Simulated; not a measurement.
**InSe: stress in a strained cell**

Aim: deform InSe (equal xx and yy strain of -3 %) and compute stress, forces and field gradients with LAPW, PAW and all-electron datasets made for the crystal.

Method: DFT PBEsol, scalar-relativistic.

**1. Starting point**

The structure is monoclinic, space group C2/m (No. 12). Conventional cell: a = 11.736 Å, b = 4.110 Å, c = 4.610 Å, α = 90.00°, β = 110.30°, γ = 90.00°. In (site symmetry m) has 3 Se at 2.58 to 2.78 Å and 1 In at 2.74 Å as nearest neighbours. Around Se (site symmetry m) lie 3 In at 2.58 to 2.78 Å.

As a file:

```
CELL_PARAMETERS angstrom
5.86790 -2.05500 0.00000
5.86790 2.05500 0.00000
-1.59942 0.00000 4.32366
ATOMIC_POSITIONS crystal
In 0.88400 0.88400 0.00500
In 0.11600 0.11600 0.99500
Se 0.66000 0.66000 0.64200
Se 0.34000 0.34000 0.35800
```

Atoms are numbered in the order of the input: In1, In2, Se3, Se4.

**2. The deformed structure**

Space group C2/m before, C2/m after.

**3. All-electron LAPW**

Input file input.yaml:

```yaml
crystal:
  lattice:
    - [5.6918655963, -1.99335, 0.0]
    - [5.6918655963, 1.99335, 0.0]
    - [-1.5514332253, 0.0, 4.3236564064]
  atoms:
    - { symbol: In, position: [0.884, 0.884, 0.005] }
    - { symbol: In, position: [0.116, 0.116, 0.995] }
    - { symbol: Se, position: [0.66, 0.66, 0.642] }
    - { symbol: Se, position: [0.34, 0.34, 0.358] }
kpoints:
  mp_grid: { grid: [7, 7, 6] }
  band_path:
    path:
      - [0.0, 0.0, 0.0]
      - [-0.2846096743, 0.2846096743, 0.0]
      - [-0.7153903257, -0.2846096743, 0.0]
      - [-0.5, -0.5, 0.0]
      - [0.0, 0.0, 0.0]
      - [-0.5, -0.5, 0.5]
      - [-0.7443579733, -0.2556420267, 0.5]
      - [-0.2556420267, 0.2556420267, 0.5]
      - [0.0, 0.0, 0.5]
    npoints: 5
scf:
  occupations: { method: fermi_dirac, width: 0.02 }
hamiltonian:
  xc: pbesol
  pseudopotentials: { kind: all_electron, lapw: { basis_error: 0.0005 } }
output:
  forces: true
  stress: true
  eigenvalues: true
```

Run with:

```console
$ dft run input.yaml --threads 1 --pin off --max-ram 6144MiB --backend cpu --events-out ev --progress --plain --runs-dir out
```

What it wrote, cut to the lines that bear on the results:

```text
LAPW: plane waves up to 9.247 Å⁻¹, error target 5.0e-4 eV per atom; small_component_spin mean_spin; Se in spheres of 1.223 Å, 24 of its electrons in bands, Dirac shells []; In in spheres of 1.309 Å, 31 of its electrons in bands, Dirac shells []
[...]
Pseudopotentials: kind: all_electron
Pseudopotential: In, LAPW, valence charge 31, Koelling and Harmon's equation, gaussian nucleus
Pseudopotential: Se, LAPW, valence charge 24, Koelling and Harmon's equation, gaussian nucleus
Functional definition: PBEsol
[...]
Crystal: 4 atoms, lattice volume = 98.111 Å³
Basis set: ecut = 325.7938229738748 eV, 1309 PW (Γ), FFT grids on a1−a2, a2, a3, exchange–correlation at level 2
Bands: 66, of which v1, the nominal top of the filled ones, is band 55 counted from 1 (54 counted from 0)
Symmetry: 4 space group operations
Space group: C2/m (ITA 12), of the structure as read, at distance tolerance 4.6e-5 Å
k-points: 88 of 294
[...]
SCF iter   1: F=—  HF=-452110.889259 eV  |F-HF|=—  |Δ(HF+E_count)|=         —  Δρ=2.75e-2  dr2=1.32e0  ethr=1.20e-3  ⟨swp⟩=2.0  Hψ=35268  notcnv=0
[...]
the basis was enlarged: its passes take 688.7 KiB over the memory plan, 1 of 1 planned eigensolver slots
[...]
SCF iter   9: F=-452110.427753 eV  HF=-452110.427753 eV  |F-HF|=4.31e-9  |Δ(HF+E_count)|=   1.32e-7  Δρ=3.97e-6  dr2=2.14e-8  ethr=2.09e-10  ⟨swp⟩=3.0  Hψ=17335  notcnv=0
[...]
NSCF: frozen V_eff on 41 k-points
SCF converged after 9 iterations
Free energy (F): -452110.427753 eV
[...]
E sigma→0 (E₀):  -452110.427753 eV
Fermi energy:    11.867538 eV
[...]
--- Forces (eV/Å), atoms counted from 1 ---
  atom   1  In    -0.13068597     0.00000000     0.61419811
  atom   2  In     0.13068597    -0.00000000    -0.61419811
  atom   3  Se    -0.84580786    -0.00000000    -0.33733843
  atom   4  Se     0.84580786     0.00000000     0.33733843
[...]
--- Stress (GPa, compression-positive) ---
        8.277631       0.000000       2.678738
        0.000000       2.189839       0.000000
        2.678738       0.000000       2.241323
  P = ⅓ Tr σ = 4.2363 GPa (42.363 kbar)
--- Band table (eV; the first three rows and the last of 88) ---
[...]
```

Wall time 4 min (1 thread of Arm Neoverse V1, shared host); peak memory 1.2 GiB.

Read from it: pressure 4.24 GPa; gap 1.04 eV; largest force 0.911 eV/Å.

**4. Frozen-core PAW**

Input file input.yaml:

```yaml
crystal:
  lattice:
    - [5.6918655963, -1.99335, 0.0]
    - [5.6918655963, 1.99335, 0.0]
    - [-1.5514332253, 0.0, 4.3236564064]
  atoms:
    - { symbol: In, position: [0.884, 0.884, 0.005] }
    - { symbol: In, position: [0.116, 0.116, 0.995] }
    - { symbol: Se, position: [0.66, 0.66, 0.642] }
    - { symbol: Se, position: [0.34, 0.34, 0.358] }
kpoints:
  mp_grid: { grid: [7, 7, 6] }
scf:
  occupations: { method: fermi_dirac, width: 0.02 }
hamiltonian:
  xc: pbesol
  pseudopotentials: { kind: paw }
output:
  forces: true
  stress: true
  eigenvalues: true
  efg: { contact_densities: true }
```

Run with:

```console
$ dft run input.yaml --threads 1 --pin off --max-ram 6144MiB --backend cpu --events-out ev --progress --plain --runs-dir out
```

What it wrote, cut to the lines that bear on the results:

```text
In: output.efg is read without spin–orbit coupling, which moves field gradients at and beside such atoms by some per cent and up to a factor of two; PAW files take it under magnetization.noncollinear and magnetization.spin_orbit
[...]
Pseudopotentials: kind: paw
Pseudopotential: In, paw, valence charge 13, recommended cutoff 420 eV (normal)
Pseudopotential: Se, paw, valence charge 16, recommended cutoff 420 eV (normal)
[... 1 set-up line as earlier in the session ...]
[...]
Crystal: 4 atoms, lattice volume = 98.111 Å³
Basis set: ecut = 420 eV, 1919 PW (Γ), exchange–correlation on 90×90×64 points (8 copies of the dense FFT grid, shifted against one another)
Bands: 35, of which v1, the nominal top of the filled ones, is band 29 counted from 1 (28 counted from 0)
[... 2 set-up lines as earlier in the session ...]
k-points: 88 of 294
[...]
--- Stress (GPa, compression-positive) ---
        8.267545       0.000000       2.680190
        0.000000       2.178555       0.000000
        2.680190       0.000000       2.231014
  P = ⅓ Tr σ = 4.2257 GPa (42.257 kbar)
--- PAW observables at the nuclei: V_zz in 10²¹ V/m², potentials from the cell's mean, atoms counted from 1 ---
  atom   1  In V_zz =   -19.324947   η = 0.1060   by run symmetry: allowed
            electrostatic potential = -7938.316100 V   contact ρ = 1131373.632913 e/Å³
  atom   2  In V_zz =   -19.324947   η = 0.1060   by run symmetry: allowed
            electrostatic potential = -7938.316100 V   contact ρ = 1131373.632913 e/Å³
  atom   3  Se V_zz =    +6.579509   η = 0.0718   by run symmetry: allowed
            electrostatic potential = -4712.341067 V   contact ρ = 262402.929332 e/Å³
  atom   4  Se V_zz =    +6.579509   η = 0.0718   by run symmetry: allowed
            electrostatic potential = -4712.341067 V   contact ρ = 262402.929332 e/Å³
--- Band table (eV; the first three rows and the last of 88) ---
[...]
```

It took 19 s on 1 thread of Arm Neoverse V1, shared host; peak memory 0.56 GiB.

In short: pressure 4.23 GPa; gap on the k mesh 1.11 eV; largest force 0.910 eV/Å; Vzz In1 -19.32 (η = 0.11), Se3 6.58 (η = 0.07) (10²¹ V/m²).

**5. All-electron PAW on datasets made for the crystal**

Changes to input.yaml since step 4:

```diff
@@ -16,3 +16,3 @@
   xc: pbesol
-  pseudopotentials: { kind: paw }
+  pseudopotentials: { kind: all_electron, datasets: crystal }
 output:
```

Run with:

```console
$ dft run input.yaml --threads 1 --pin off --max-ram 6144MiB --backend cpu --events-out ev --progress --plain --runs-dir out
```

What it wrote:

```text
hamiltonian.pseudopotentials.datasets: crystal makes datasets for this crystal and solves the spheres of its atoms anew in each pass: cutoff 260.0 eV, the density's 1040.0 eV; for an error of 0.50 meV an atom under PBE, 2.0 meV for the cell; an energy difference from a run of another recipe may be off by several times the error for the cell, under r2SCAN by more, where some 0.1 meV an atom stays at smaller errors; Se in spheres of 1.201 Å, 6 of its electrons in bands, 10 on its site; In in spheres of 1.328 Å, 13 of its electrons in bands, 8 on its site; only band paths and densities of states list, in semicore columns, the levels of the semicore shells that are solved separately: 3d of Se, 4s of In, 4p of In
In: output.efg is read without spin–orbit coupling, which moves field gradients at and beside such atoms by some per cent and up to a factor of two; PAW files take it under magnetization.noncollinear and magnetization.spin_orbit
Engine: dft
[... 1 set-up line as earlier in the session ...]
Pseudopotential: In, paw, valence charge 21, recommended cutoff 260 eV (normal), Koelling and Harmon's equation, gaussian nucleus
Pseudopotential: Se, paw, valence charge 16, recommended cutoff 260 eV (normal), Koelling and Harmon's equation, gaussian nucleus
[... 1 set-up line as earlier in the session ...]
  exchange = pbesol_x
  correlation = pbesol_c
Crystal: 4 atoms, lattice volume = 98.111 Å³
Basis set: ecut = 260 eV, 905 PW (Γ), exchange–correlation on 64×64×50 points (8 copies of the dense FFT grid, shifted against one another)
Bands: 23, of which v1, the nominal top of the filled ones, is band 19 counted from 1 (18 counted from 0)
[... 2 set-up lines as earlier in the session ...]
k-points: 88 of 294
Non-local potential: In, projectors of the file, l = 0: 1, l = 1: 1, l = 2: 2
Non-local potential: Se, projectors of the file, l = 0: 1, l = 1: 1
PAW form: soft (Blöchl's): semilocal exchange-correlation on the pseudo side does not see the compensation charge
PAW one-centre angular grid: In, 590 points (default); XC on its mesh's 1857 points in the sphere
PAW one-centre angular grid: Se, 110 points (default); XC on its mesh's 1857 points in the sphere
Initial density: superposition of atomic densities (neutral atoms: chi_scale 0, normalization atom)
Initial wavefunctions: pseudopotential atomic-orbital guess
Functional: x = pbesol(κ = 0.804, μ = 0.12345679012345678), c = pbesol(β = 0.046)
iter 1 solved again at ethr=4.27e-3 eV; its pass at ethr=1.00e-1 eV (dr2=1.62e0 eV) is discarded
SCF iter   1: F=—  HF=-452110.862609 eV  |F-HF|=—  |Δ(HF+E_count)|=         —  Δρ=2.98e-2  dr2=1.53e0  ethr=4.27e-3  ⟨swp⟩=3.4  Hψ=10111  notcnv=0
preconditioner: auto → Resta (q_TF=auto, 2.329 Å⁻¹)  ε∞=4.2  [insulator: Δε(μ)=1.366 eV  Ē_g=12.937 eV  σ=0.020 eV  W_gap=1.00  n_scr=18 (ndim 8)  ℏωp=23.1 eV  f_vac=0.000  D(μ)=0.00/eV (n_scr^D=0)  ε∞_Penn≈4.2]
SCF iter   2: F=—  HF=-452110.497508 eV  |F-HF|=—  |Δ(HF+E_count)|=   3.65e-1  Δρ=1.50e-2  dr2=2.83e-1  ethr=4.03e-3  ⟨swp⟩=3.1  Hψ=4369  notcnv=0  defer=1
iter 3 solved again at ethr=4.03e-5 eV; its pass at ethr=7.43e-4 eV (dr2=1.53e-2 eV) is discarded
SCF iter   3: F=—  HF=-452110.429898 eV  |F-HF|=—  |Δ(HF+E_count)|=   6.76e-2  Δρ=4.33e-3  dr2=1.56e-2  ethr=4.03e-5  ⟨swp⟩=2.3  Hψ=9508  notcnv=0  defer=10
SCF iter   4: F=—  HF=-452110.427613 eV  |F-HF|=—  |Δ(HF+E_count)|=   2.29e-3  Δρ=1.73e-3  dr2=2.13e-3  ethr=4.03e-5  ⟨swp⟩=3.2  Hψ=4954  notcnv=0  defer=8
SCF iter   5: F=—  HF=-452110.428459 eV  |F-HF|=—  |Δ(HF+E_count)|=   8.45e-4  Δρ=3.83e-4  dr2=1.58e-4  ethr=5.60e-6  ⟨swp⟩=3.1  Hψ=4727  notcnv=0  defer=3
SCF iter   6: F=—  HF=-452110.428361 eV  |F-HF|=—  |Δ(HF+E_count)|=   9.77e-5  Δρ=1.96e-4  dr2=3.82e-5  ethr=4.17e-7  ⟨swp⟩=3.0  Hψ=6073  notcnv=0  defer=3
SCF iter   7: F=—  HF=-452110.428350 eV  |F-HF|=—  |Δ(HF+E_count)|=   1.07e-5  Δρ=4.63e-5  dr2=2.91e-6  ethr=1.01e-7  ⟨swp⟩=3.0  Hψ=4764  notcnv=0  defer=1
SCF iter   8: F=—  HF=-452110.428352 eV  |F-HF|=—  |Δ(HF+E_count)|=   1.56e-6  Δρ=1.76e-5  dr2=2.58e-7  ethr=7.66e-9  ⟨swp⟩=3.0  Hψ=4996  notcnv=0  defer=1
SCF iter   9: F=-452110.428352 eV  HF=-452110.428352 eV  |F-HF|=7.57e-10  |Δ(HF+E_count)|=   1.75e-8  Δρ=3.55e-6  dr2=1.17e-8  ethr=6.78e-10  ⟨swp⟩=3.0  Hψ=4208  notcnv=0  defer=1
SCF 1 converged in 9 iterations: F = -452110.428351 eV  dr2 = 1.17e-8
  Residual-converged pass: ⟨swp⟩=3.2  Hψ=5097  notcnv=0  max |occ|·‖R‖ = 6.6e-6 eV (tolerance 6.7e-6 eV)  dr2=1.21e-8  dr2_onsite=4.04e-9  max |Δocc| = 1.1e-17
SCF converged after 9 iterations
Free energy (F): -452110.428351 eV
Harris-Foulkes:  -452110.428351 eV  (|F-HF|=7.57e-10)
Internal energy: -452110.428351 eV  (E = F + TS)
E sigma→0 (E₀):  -452110.428351 eV
Past the cutoff: the bands carry plane waves up to 1.75 times it, of which those up to 1.5 times it add -0.000303 eV an atom, each by itself; the spheres take 0.000516 eV an atom off the energy for waves past 1.75 times it
By the cutoff:   a pressure is off by up to 0.008 GPa (1.2 times the spheres' own share and the shells' term, over an atom's volume, and 0.004 GPa: a bound that held against runs at twice the plane waves)
Past the cutoffs: a stress includes 0.0033 GPa for waves and charges beyond them, in addition to the slope of what the spheres take
In the spheres:  the bands' charges fall short by 4.3e-7 e at most (sound up to 1e-3), those of shells solved beside the bands by 4.2e-8 e (sound up to 5e-4)
Fermi energy:    11.867562 eV
--- Per-component energies (eV) ---
  The terms above E_closure are by the made datasets' own strengths, without shells solved beside the bands.
--- Forces (eV/Å), atoms counted from 1 ---
  atom   1  In    -0.13070021     0.00000000     0.61422904
  atom   2  In     0.13070021    -0.00000000    -0.61422904
  atom   3  Se    -0.84588088    -0.00000000    -0.33747370
  atom   4  Se     0.84588088     0.00000000     0.33747370
  max |Σ_I F_I| component: 1.11e-16 eV/Å
--- Stress (GPa, compression-positive) ---
        8.277876       0.000000       2.679058
        0.000000       2.188608       0.000000
        2.679058       0.000000       2.240344
  P = ⅓ Tr σ = 4.2356 GPa (42.356 kbar)
  It holds what live shells' own plane waves past their cutoff add
--- PAW observables at the nuclei: V_zz in 10²¹ V/m², potentials from the cell's mean, atoms counted from 1 ---
  atom   1  In V_zz =   -19.233531   η = 0.1060   by run symmetry: allowed
            electrostatic potential = -7936.331421 V   contact ρ = 1131303.714348 e/Å³
  atom   2  In V_zz =   -19.233531   η = 0.1060   by run symmetry: allowed
            electrostatic potential = -7936.331421 V   contact ρ = 1131303.714348 e/Å³
  atom   3  Se V_zz =    +6.638274   η = 0.0733   by run symmetry: allowed
            electrostatic potential = -4710.689639 V   contact ρ = 262470.903150 e/Å³
  atom   4  Se V_zz =    +6.638274   η = 0.0733   by run symmetry: allowed
            electrostatic potential = -4710.689639 V   contact ρ = 262470.903150 e/Å³
--- Band table (eV; the first three rows and the last of 88) ---
  k-point 0: bands = ["-3.5524", "-3.5020", "-3.1117", "-3.0819", "-3.0183", "-3.0113", "-2.9857", "-2.9374", "-2.8918", "-2.7147", "-2.5072", "-0.2096", "6.3795", "6.8986", "7.1792", "8.2340", "8.9417", "9.2537", "10.1558", "14.4087"]
  k-point 1: bands = ["-3.5645", "-3.5029", "-3.1125", "-3.0678", "-3.0205", "-3.0152", "-2.9875", "-2.9141", "-2.8911", "-2.7147", "-2.3773", "-0.3705", "5.7610", "6.6711", "7.2310", "8.7991", "9.0603", "10.0809", "10.2108", "13.7722"]
  k-point 2: bands = ["-3.5802", "-3.5050", "-3.1142", "-3.0531", "-3.0222", "-3.0186", "-2.9917", "-2.8898", "-2.8863", "-2.7136", "-1.9890", "-0.8044", "4.9934", "6.0778", "7.9951", "9.3812", "9.7390", "10.2267", "10.7982", "12.9004"]
  k-point 87: bands = ["-3.6204", "-3.2840", "-3.2696", "-3.2037", "-3.0917", "-2.9822", "-2.9790", "-2.9402", "-2.8003", "-2.6822", "-1.6152", "-0.7951", "4.6295", "5.5635", "8.1018", "8.5934", "9.9562", "10.0343", "11.0408", "13.4771"]
```

Wall time 36 s (1 thread of Arm Neoverse V1, shared host); peak memory 0.9 GiB.

In short: pressure 4.24 GPa; gap on the k mesh 1.11 eV; largest force 0.911 eV/Å; Vzz In1 -19.23 (η = 0.11), Se3 6.64 (η = 0.07) (10²¹ V/m²).

**6. Side by side**

Stress (GPa, compression positive):

| method | xx | yy | zz | yz | xz | xy |
| --- | --- | --- | --- | --- | --- | --- |
| LAPW | 8.28 | 2.19 | 2.24 | 0.00 | 2.68 | 0.00 |
| PAW | 8.27 | 2.18 | 2.23 | 0.00 | 2.68 | 0.00 |
| crystal datasets | 8.28 | 2.19 | 2.24 | 0.00 | 2.68 | 0.00 |

Forces (eV/Å):

| atom | LAPW x | LAPW y | LAPW z | PAW x | PAW y | PAW z | crystal datasets x | crystal datasets y | crystal datasets z |
| --- | --- | --- | --- | --- | --- | --- | --- | --- | --- |
| In1 | -0.131 | 0.000 | 0.614 | -0.131 | 0.000 | 0.615 | -0.131 | 0.000 | 0.614 |
| In2 | 0.131 | 0.000 | -0.614 | 0.131 | 0.000 | -0.615 | 0.131 | 0.000 | -0.614 |
| Se3 | -0.846 | 0.000 | -0.337 | -0.846 | 0.000 | -0.336 | -0.846 | 0.000 | -0.337 |
| Se4 | 0.846 | 0.000 | 0.337 | 0.846 | 0.000 | 0.336 | 0.846 | 0.000 | 0.337 |

| method | pressure (GPa) | gap on the k mesh (eV) | largest force (eV/Å) | Vzz In1 (10²¹ V/m²) | Vzz Se3 (10²¹ V/m²) | SCF cycles, all passes |
| --- | --- | --- | --- | --- | --- | --- |
| LAPW | 4.24 | 1.11 | 0.911 | – | – | 9 |
| PAW | 4.23 | 1.11 | 0.910 | -19.32 | 6.58 | 6 |
| crystal datasets | 4.24 | 1.11 | 0.911 | -19.23 | 6.64 | 9 |

**7. Outcome**

| quantity | value |
| --- | --- |
| pressure | LAPW 4.24, PAW 4.23, crystal datasets 4.24 GPa |
| largest shear or deviatoric stress (LAPW) | 4.04 GPa |

In words: The largest part of the stress beyond the pressure is 4.04 GPa in size, in the xx component; the atoms are carried along and not relaxed. No run of the undeformed cell stands beside it, so the pressure holds what the given cell had before the change. PAW: stress within 0.01 GPa of LAPW, forces within 1 meV/Å. Crystal datasets: stress within 0.01 GPa of LAPW, forces within 1 meV/Å.
